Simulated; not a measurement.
# TiSi: single points about a listed cell, part 2 of 2

Aim: see how energy, forces, stress and gap of TiSi answer to distortions that keep the symmetry. Nothing is relaxed unless a step says so.

DFT PBE, scalar-relativistic, plane waves, PAW. Earlier steps stand in the parts before.

**8. A distortion that keeps the symmetry**

What differs from the listed cell: strain xx, yy, zz, yz, xz, xy = -3.2, -3.7, -1.9, +0.0, +0.0, +0.0 %; atoms moved by 0.03 Å root mean square, at most 0.05 Å.

input.yaml

```yaml
crystal:
  lattice:
    - [3.50247726, 0.0, 0.0]
    - [0.0, 6.25413312, 0.0]
    - [0.0, 0.0, 4.87712056]
  atoms:
    - { symbol: Ti, position: [0.0, 0.5, -0.0077393373] }
    - { symbol: Ti, position: [0.5, 0.5, 0.5099677986] }
    - { symbol: Ti, position: [0.5, 0.0, 0.4984885065] }
    - { symbol: Ti, position: [0.0, 0.0, -0.0004552443] }
    - { symbol: Si, position: [0.0, 0.7713667191, 0.6227022473] }
    - { symbol: Si, position: [0.0, 0.2286332809, 0.6227022473] }
    - { symbol: Si, position: [0.5, 0.2861814592, 0.0801668909] }
    - { symbol: Si, position: [0.5, 0.7138185408, 0.0801668909] }
basis:
  ecutwfc: 420
kpoints:
  mp_grid: { grid: [10, 6, 8] }
hamiltonian:
  xc: pbe
scf:
  occupations: { method: gaussian, width: 0.1 }
output:
  forces: true
  stress: true
  eigenvalues: true
  write_density: true
  write_potential: true
  elf: true
  volumetric_format: npy
```

Command:

```
dft run input.yaml --threads 1 --pin off --max-ram 2560MiB --backend cpu --events-out ev --progress --plain --runs-dir out
```

Output:

```text
Warning: RAYON_NUM_THREADS=1 ignored (pool sized by the plan → 1); use --threads N
Engine: dft, x86_64-unknown-linux-gnu
Pseudopotentials: kind: paw
Pseudopotential: Ti, paw, valence charge 12, recommended cutoff 420 eV (normal), Ti.paw
Pseudopotential: Si, paw, valence charge 4, recommended cutoff 420 eV (normal), Si.paw
Functional definition: PBE
  parameter kappa = 0.804
  parameter beta = 0.06672455060314922
  exchange = pbe_x(kappa = kappa, mu = beta*pi^2/3)
  correlation = pbe_c(beta = beta)
Crystal: 8 atoms, lattice volume = 106.833 Å³
Basis set: ecut = 420 eV, 2071 PW (Γ), exchange–correlation on 48×90×72 points (8 copies of the dense FFT grid, shifted against one another)
Bands: 40, of which v1, the nominal top of the filled ones, is band 32 counted from 1 (31 counted from 0)
Symmetry: 4 space group operations
Space group: Pmm2 (ITA 25), of the structure as read, at distance tolerance 4.7e-5 Å
k-points: 120 of 480 (time reversal used)
Non-local potential: Ti, projectors of the file, l = 0: 3, l = 1: 2, l = 2: 3, l = 3: 1
Non-local potential: Si, projectors of the file, l = 0: 2, l = 1: 2, l = 2: 2
PAW form: soft (Blöchl's): semilocal exchange-correlation on the pseudo side does not see the compensation charge
PAW one-centre angular grid: Ti, 590 points (default); XC on 64 Gauss nodes
PAW one-centre angular grid: Si, 110 points (default); XC on 64 Gauss nodes
Initial density: superposition of atomic densities (neutral atoms: chi_scale 0, normalization atom), corrected by the library's trained network
Initial wavefunctions: pseudopotential atomic-orbital guess
Functional: x = pbe(κ = 0.804, μ = 0.2195149727645171), c = pbe(β = 0.06672455060314922)
SCF iter   1: F=—  HF=-12541.000680 eV  |F-HF|=—  |Δ(HF+E_count)|=         —  Δρ=6.87e-3  dr2=5.71e-2  ethr=1.77e-3  ⟨swp⟩=5.6  Hψ=20020  notcnv=0
preconditioner: auto → Kerker (q_TF=auto, 2.505 Å⁻¹)  [metal: Δε(μ)=0.005 eV  Ē_g=5.104 eV  σ=0.100 eV  W_gap=0.03  n_scr=32 (ndim 8)  ℏωp=20.3 eV  f_vac=0.000  D(μ)=6.39/eV (n_scr^D=64)]
SCF iter   2: F=—  HF=-12540.995770 eV  |F-HF|=—  |Δ(HF+E_count)|=   4.91e-3  Δρ=3.93e-3  dr2=1.85e-2  ethr=8.92e-5  ⟨swp⟩=1.0  Hψ=5766  notcnv=0
SCF iter   3: F=—  HF=-12540.993528 eV  |F-HF|=—  |Δ(HF+E_count)|=   2.24e-3  Δρ=5.85e-4  dr2=4.31e-4  ethr=2.89e-5  ⟨swp⟩=2.0  Hψ=5928  notcnv=0
SCF iter   4: F=—  HF=-12540.993451 eV  |F-HF|=—  |Δ(HF+E_count)|=   7.69e-5  Δρ=1.75e-4  dr2=3.52e-5  ethr=6.74e-7  ⟨swp⟩=2.0  Hψ=6486  notcnv=0
SCF iter   5: F=—  HF=-12540.993547 eV  |F-HF|=—  |Δ(HF+E_count)|=   9.66e-5  Δρ=5.57e-5  dr2=3.35e-6  ethr=5.50e-8  ⟨swp⟩=2.0  Hψ=7850  notcnv=0
SCF iter   6: F=—  HF=-12540.993547 eV  |F-HF|=—  |Δ(HF+E_count)|=   4.70e-7  Δρ=1.72e-5  dr2=2.85e-7  ethr=5.24e-9  ⟨swp⟩=3.0  Hψ=9313  notcnv=0
SCF iter   7: F=-12540.993547 eV  HF=-12540.993547 eV  |F-HF|=2.90e-9  |Δ(HF+E_count)|=   2.25e-8  Δρ=2.98e-6  dr2=8.84e-9  ethr=1.56e-10  ⟨swp⟩=12.8  Hψ=30419  notcnv=0
SCF 1 converged in 7 iterations: F = -12540.993547 eV  dr2 = 8.84e-9
SCF converged after 7 iterations
Free energy (F): -12540.993547 eV
Harris-Foulkes:  -12540.993547 eV  (|F-HF|=2.90e-9)
Internal energy: -12540.961536 eV  (E = F + TS)
E sigma→0 (E₀):  -12540.977542 eV
Entropy (-TS):   -0.032011 eV (-4.001 meV/atom)
Fermi energy:    14.247232 eV
--- Per-component energies (eV) ---
  E_band       = -432.973529
  E_kinetic    = 1299.390620
  E_local      = -3616.045020  (includes V_loc(G=0)·N_el)
  E_nonlocal   = 144.852587
  E_hartree    = 1570.500166
  E_xc         = -629.775603
  E_vxc        = -700.213429  (∫ρ·V_xc dr)
  E_paw        = -6247.348625  (= ΣΔE_a)
  E_vpaw       = -701.956188  (= ΣTr[D̂ρ^β])
  E_aug_tail   = 0.000503  (compensation charges beyond the density's cutoff)
  E_ewald      = -5062.536164
  E_smearing   = -0.032011  (= −TS)
  E_closure    = 0.000000  (closes the sum)
  Σ components = -12540.993547   (vs F -12540.993547, Δ=0.00e0)
--- Forces (eV/Å), atoms counted from 1 ---
  atom   1  Ti     0.00000000     0.00000000    -0.32531451
  atom   2  Ti    -0.00000000    -0.00000000     1.63407127
  atom   3  Ti     0.00000000    -0.00000000    -1.37797489
  atom   4  Ti    -0.00000000     0.00000000     3.69585381
  atom   5  Si     0.00000000    -2.09212706    -1.58054396
  atom   6  Si    -0.00000000     2.09212706    -1.58054396
  atom   7  Si     0.00000000    -3.70375842    -0.23279448
  atom   8  Si    -0.00000000     3.70375842    -0.23279448
  max |Σ_I F_I| component: 4.12e-5 eV/Å
--- Stress (GPa, compression-positive) ---
       41.623007      -0.000000      -0.000000
       -0.000000      52.884639      -0.000000
       -0.000000      -0.000000      16.756987
  P = ⅓ Tr σ = 37.0882 GPa (370.882 kbar)
--- Band table (eV; the first three rows and the last of 120) ---
  k-point 0: bands = ["-42.0224", "-41.8445", "-41.7295", "-41.4536", "-18.5011", "-18.4019", "-18.3682", "-18.3419", "-18.2285", "-18.2164", "-18.0576", "-18.0145", "-18.0108", "-17.9739", "-17.8291", "-17.8211", "2.8149", "5.7918", "6.3783", "8.6107", "8.7166", "9.5950", "9.9024", "11.2452", "11.4505", "12.5735", "12.8249", "12.9308", "13.6202", "13.6918", "14.1581", "14.4750", "14.7323", "15.3213", "15.4594", "15.8654", "16.0235", "16.2083", "16.7087", "17.2627"]
  k-point 1: bands = ["-42.0221", "-41.8433", "-41.7307", "-41.4539", "-18.4933", "-18.3891", "-18.3665", "-18.3392", "-18.2291", "-18.2105", "-18.0637", "-18.0287", "-18.0112", "-17.9768", "-17.8298", "-17.8297", "2.9109", "5.8381", "6.2259", "8.4487", "8.4502", "9.7815", "10.0608", "11.3046", "11.8404", "12.6101", "12.9376", "12.9744", "13.5026", "13.7373", "14.1845", "14.4414", "14.5044", "15.3407", "15.4527", "15.6974", "15.7920", "16.1694", "16.2572", "17.4371"]
  k-point 2: bands = ["-42.0215", "-41.8402", "-41.7339", "-41.4546", "-18.4736", "-18.3625", "-18.3528", "-18.3324", "-18.2307", "-18.1937", "-18.0810", "-18.0682", "-18.0123", "-17.9839", "-17.8516", "-17.8310", "3.1892", "5.7623", "5.9721", "7.9202", "8.4275", "9.7689", "10.6455", "11.4754", "12.6594", "12.7168", "13.0911", "13.1744", "13.1952", "13.8305", "13.8870", "14.2644", "14.6244", "15.2272", "15.3293", "15.4012", "15.4076", "15.7173", "16.0621", "16.8108"]
  k-point 119: bands = ["-42.0155", "-41.8306", "-41.7337", "-41.4497", "-18.5112", "-18.4404", "-18.4110", "-18.3397", "-18.3048", "-18.1817", "-18.0695", "-18.0454", "-18.0269", "-18.0227", "-17.8630", "-17.8274", "6.2388", "6.4576", "6.8670", "6.8804", "8.9684", "9.3403", "9.3791", "9.5458", "11.5680", "11.6925", "12.4313", "12.8584", "13.1403", "13.6754", "13.7287", "13.8532", "14.7560", "14.9849", "15.2048", "15.5178", "15.8417", "16.2237", "16.4835", "16.6391"]
```

It took 55 s on 1 thread of an x86-64 CPU, shared host; peak memory 0.74 GiB.

Density in a lattice plane of the grid's cell (edges 6.25 and 4.88 Å, at 0.000 of the third edge), which holds Ti and Si.

Values in e/Å³, 10 rows by 12 columns:
```
 5.60  2.06  0.36  0.31  0.33  2.26  6.26  2.26  0.33  0.31  0.36  2.06
 0.48  0.43  0.44  0.42  0.36  0.36  0.49  0.36  0.36  0.42  0.44  0.43
 0.34  0.46  0.35  0.21  0.44  0.34  0.25  0.34  0.44  0.21  0.35  0.46
 0.34  0.46  0.24  0.08  0.42  0.34  0.24  0.34  0.42  0.08  0.24  0.46
 0.26  0.35  0.38  0.30  0.36  0.25  0.18  0.25  0.36  0.30  0.38  0.35
 0.19  0.21  0.25  0.24  0.20  0.15  0.13  0.15  0.20  0.24  0.25  0.21
 0.15  0.14  0.13  0.13  0.13  0.13  0.13  0.13  0.13  0.13  0.13  0.14
 0.36  0.21  0.13  0.13  0.14  0.19  0.30  0.19  0.14  0.13  0.13  0.21
 5.60  1.99  0.24  0.20  0.25  1.67  4.98  1.67  0.25  0.20  0.24  1.99
10.26  5.04  0.39  0.26  0.39  4.98 10.32  4.98  0.39  0.26  0.39  5.04
```
Columns run along the first of these edges and rows up along the second, over one cell in 12 and 10 even steps from the bottom left corner. Atoms in the plane (fractional): Ti at (0.50, 0.99), Ti at (0.00, 1.00), Si at (0.77, 0.62), Si at (0.23, 0.62).

ELF in the same plane.

Ten even steps from ' ' (0.00) to '@' (0.83):
```
--++**--::==++--..--**++::++**--..--++==::--**++
****==::--****++::..==**##**==..::++****--::==**
::::::==**######++::..::--::..::++######**==::::
--==**##**++++**####==::::::==####**++++**##**==
**##%%##==----==##@@%%**++**%%@@##==----==##%%##
**##%%##--++++==##@@@@##**##@@@@##==++++--##%%##
**##%%##==----==##@@%%##++##%%@@##==----==##%%##
++**%%%%**====++##%%##++==++##%%##++====**%%%%**
****##%%##**********++======++**********##%%##**
********++++==========------==========++++******
======----::::::::::::::::::::::::::::::----====
............::::..................::::..........
--::..  ..::::::..    ..::..    ..::::::..  ..::
####==....::==--..  --**##**--  ..--==::....==##
--++##--..--++--..::****==****::..--++--..--##++
  ::##==..--++--..==**::  ::**==..--++--..==##::
```
Columns run along the first of these edges and rows up along the second, over one cell in 24 and 16 even steps from the bottom left corner. Atoms in the plane (fractional): Ti at (0.50, 0.99), Ti at (0.00, 1.00), Si at (0.77, 0.62), Si at (0.23, 0.62).

Both are smooth fields of the valence electrons: close to the nuclei they are not physical.

Maxima of ELF outside the ion cores: 0.83 beside Si, off the lines to its neighbours, 0.9 Å from Si.

**9. Changed: symmetry.detect false**

Changes to input.yaml since step 8:

```diff
@@ -14,2 +14,3 @@
     - { symbol: Si, position: [0.5, 0.7138185408, 0.0801668909] }
+  symmetry: { detect: false }
 basis:
@@ -24,7 +25,3 @@
   forces: true
+  eigenvalues: true
   stress: true
-  eigenvalues: true
-  write_density: true
-  write_potential: true
-  elf: true
-  volumetric_format: npy
```

Command:

```
dft run input.yaml --threads 1 --pin off --max-ram 2560MiB --backend cpu --events-out ev --progress --plain --runs-dir out
```

Output, cut to the lines that bear on the results:

```text
Warning: RAYON_NUM_THREADS=1 ignored (pool sized by the plan → 1); use --threads N
[...]
[... 4 set-up lines as earlier in the session ...]
[...]
Crystal: 8 atoms, lattice volume = 106.833 Å³
Basis set: ecut = 420 eV, 2071 PW (Γ), exchange–correlation on 48×90×72 points (8 copies of the dense FFT grid, shifted against one another)
Bands: 40, of which v1, the nominal top of the filled ones, is band 32 counted from 1 (31 counted from 0)
[... 1 set-up line as earlier in the session ...]
k-points: 244 of 480 (time reversal used)
[...]
SCF iter   1: F=—  HF=-12541.000653 eV  |F-HF|=—  |Δ(HF+E_count)|=         —  Δρ=6.87e-3  dr2=5.71e-2  ethr=1.77e-3  ⟨swp⟩=5.6  Hψ=40895  notcnv=0
[...]
SCF iter   7: F=-12540.993547 eV  HF=-12540.993547 eV  |F-HF|=2.93e-9  |Δ(HF+E_count)|=   2.23e-8  Δρ=2.99e-6  dr2=8.87e-9  ethr=1.56e-10  ⟨swp⟩=8.9  Hψ=37821  notcnv=0
[...]
SCF converged after 7 iterations
Free energy (F): -12540.993547 eV
[...]
E sigma→0 (E₀):  -12540.977542 eV
Entropy (-TS):   -0.032011 eV (-4.001 meV/atom)
Fermi energy:    14.247232 eV
[...]
--- Forces (eV/Å), atoms counted from 1 ---
  atom   1  Ti    -0.00000009    -0.00000016    -0.32531542
  atom   2  Ti     0.00000013    -0.00000016     1.63407173
  atom   3  Ti    -0.00000000     0.00000008    -1.37797450
  atom   4  Ti    -0.00000020     0.00000010     3.69585380
  atom   5  Si    -0.00000005    -2.09212703    -1.58054387
  atom   6  Si    -0.00000009     2.09212704    -1.58054398
  atom   7  Si     0.00000002    -3.70375853    -0.23279452
  atom   8  Si     0.00000001     3.70375849    -0.23279458
[...]
--- Stress (GPa, compression-positive) ---
       41.623007      -0.000000      -0.000000
        0.000000      52.884638      -0.000000
       -0.000000      -0.000000      16.756986
  P = ⅓ Tr σ = 37.0882 GPa (370.882 kbar)
--- Band table (eV; the first three rows and the last of 244) ---
[...]
```

It took 88 s on 1 thread of an x86-64 CPU, shared host; peak memory 1.1 GiB.

| run | ending | energy change | pressure (GPa) | gap (eV) | force (eV/Å) | cycles | time |
| --- | --- | --- | --- | --- | --- | --- | --- |
| step 8 | converged | 0 | 37.1 | 0.00 | 3.71 | 7 | 55 s |
| variant | converged | 0.0 meV/atom | 37.1 | 0.00 | 3.71 | 7 | 88 s |

Energy and cycle count are those of the reference, so the change (use of symmetry) left the result and the number of cycles as they were.

**10. All points side by side**

The summary covers parts 1 to 2.

| step | case | energy (meV/atom) | pressure (GPa) | largest force (eV/Å) | gap on the mesh (eV) |
| --- | --- | --- | --- | --- | --- |
|  | listed cell | 0 | 17.6 | 3.48 | 0.00 |
| 5 | a change within the space group | +218.9 | 34.5 | 4.47 | 0.00 |
| 8 | a distortion that keeps the symmetry | +220.6 | 37.1 | 3.71 | 0.00 |

Energies are counted from the listed cell, with the smearing taken to zero. A gap of 0.00 means none on the mesh at this level.

The listed cell carries 17.6 GPa and forces up to 3.48 eV/Å at this level, so it is not this functional's equilibrium. The comparable points lie above the listed cell. The costliest is step 8, at 221 meV/atom. Among the distorted cells of the listed formula and level the largest force, 4.47 eV/Å, comes in step 5, shared by 2 atoms. The distorted cells of the listed formula and level show no gap on the mesh.
